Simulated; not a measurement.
**WS2: one candidate structure**

Aim: relax WS2 from this start, structure listed in a database for this formula (R3m, No. 160), and see where it ends.

Method: DFT r2SCAN, scalar-relativistic, plane waves, PAW.

2 further runs of the same task are left out: 2 set aside as unsound or not needed.

### Step 1. Starting point

The structure is trigonal, space group R3m (No. 160). Conventional cell: a = 3.185 Å, b = 3.185 Å, c = 19.469 Å, α = 90.00°, β = 90.00°, γ = 120.00°. Around W (site symmetry 3m) lie 6 S at 2.41 Å. S (site symmetry 3m) has 3 W at 2.41 Å as nearest neighbours.

Structure file:

```xyz
3
Lattice="1.5924 0.9194 6.4898 -1.5924 0.9194 6.4898 0.0000 -1.8388 6.4898" Properties=species:S:1:pos:R:3 pbc="T T T"
W     0.0000    0.0000    0.0130
S     0.0000    0.0000    8.0625
S     0.0000    0.0000    4.9437
```

### Step 2. Quick check of gap, pressure and forces

input.yaml

```yaml
crystal:
  lattice:
    - [1.5924332554, 0.9193917687, 6.4898005779]
    - [-1.5924332554, 0.9193917687, 6.4898005779]
    - [0.0, -1.8387835373, 6.4898005779]
  atoms:
    - { symbol: W, position: [0.00066787, 0.00066787, 0.00066787] }
    - { symbol: S, position: [0.41411232, 0.41411232, 0.41411232] }
    - { symbol: S, position: [0.25391981, 0.25391981, 0.25391981] }
basis:
  ecutwfc: 500
kpoints:
  mp_grid: { grid: [6, 6, 6] }
hamiltonian:
  xc: r2scan
scf:
  occupations: { method: gaussian, width: 0.1 }
  lower_state_search: "off"
output:
  forces: true
  stress: true
  eigenvalues: true
```

Run with:

```sh
$ dft run input.yaml --threads 1 --pin off --max-ram 2560MiB --backend cpu --events-out ev --progress --plain --runs-dir out
```

Log, cut to the lines that bear on the results:

```text
Warning: RAYON_NUM_THREADS=1 ignored (pool sized by the plan → 1); use --threads N
[...]
Pseudopotentials: kind: paw
Pseudopotential: W, paw, valence charge 14, recommended cutoff 500 eV (meta_gga), W.paw
Pseudopotential: S, paw, valence charge 6, recommended cutoff 500 eV (meta_gga), S.paw
Functional definition: r2SCAN
[...]
Crystal: 3 atoms, lattice volume = 57.009 Å³
Basis set: ecut = 500 eV, 1427 PW (Γ), FFT grids on a1−a3, a2−a3, a3, exchange–correlation on 96×96×200 points (64 copies of the dense FFT grid, shifted against one another)
Bands: 17, of which v1, the nominal top of the filled ones, is band 13 counted from 1 (12 counted from 0)
Symmetry: 6 space group operations
[...]
SCF converged after 8 iterations
Free energy (F): -12211.648061 eV
[...]
E sigma→0 (E₀):  -12211.648061 eV
Fermi energy:    11.028227 eV
[...]
--- Forces (eV/Å), atoms counted from 1 ---
  atom   1  W      0.00000000     0.00000000     0.00500678
  atom   2  S      0.00000000    -0.00000000    -0.03063552
  atom   3  S      0.00000000     0.00000000     0.02561756
[...]
--- Stress (GPa, compression-positive) ---
       -0.288087       0.000000       0.000000
        0.000000      -0.288087       0.000000
        0.000000       0.000000      -0.068475
  P = ⅓ Tr σ = -0.2149 GPa (-2.149 kbar)
--- Band table (eV; the first three rows and the last of 32) ---
  k-point 0: bands = ["-66.0810", "-29.7162", "-29.5593", "-29.5593", "-5.7373", "-3.8269", "2.8594", "6.7486", "6.7486", "8.0175", "8.0175", "8.5017", "9.4163", "12.8508", "12.8508", "13.0719", "13.0719"]
[...]
```

Run time: 4.6 s. Hardware: 1 thread of Intel Xeon 6975P-C (Granite Rapids), shared host; peak memory 0.5 GiB.

From the probe: pressure -0.2 GPa, largest force 0.03 eV/Å, gap on this mesh 1.33 eV. The gap decides the next run's mesh: 12×12×12 points and a smearing of 0.02 eV.

[end of part 1 of 3]
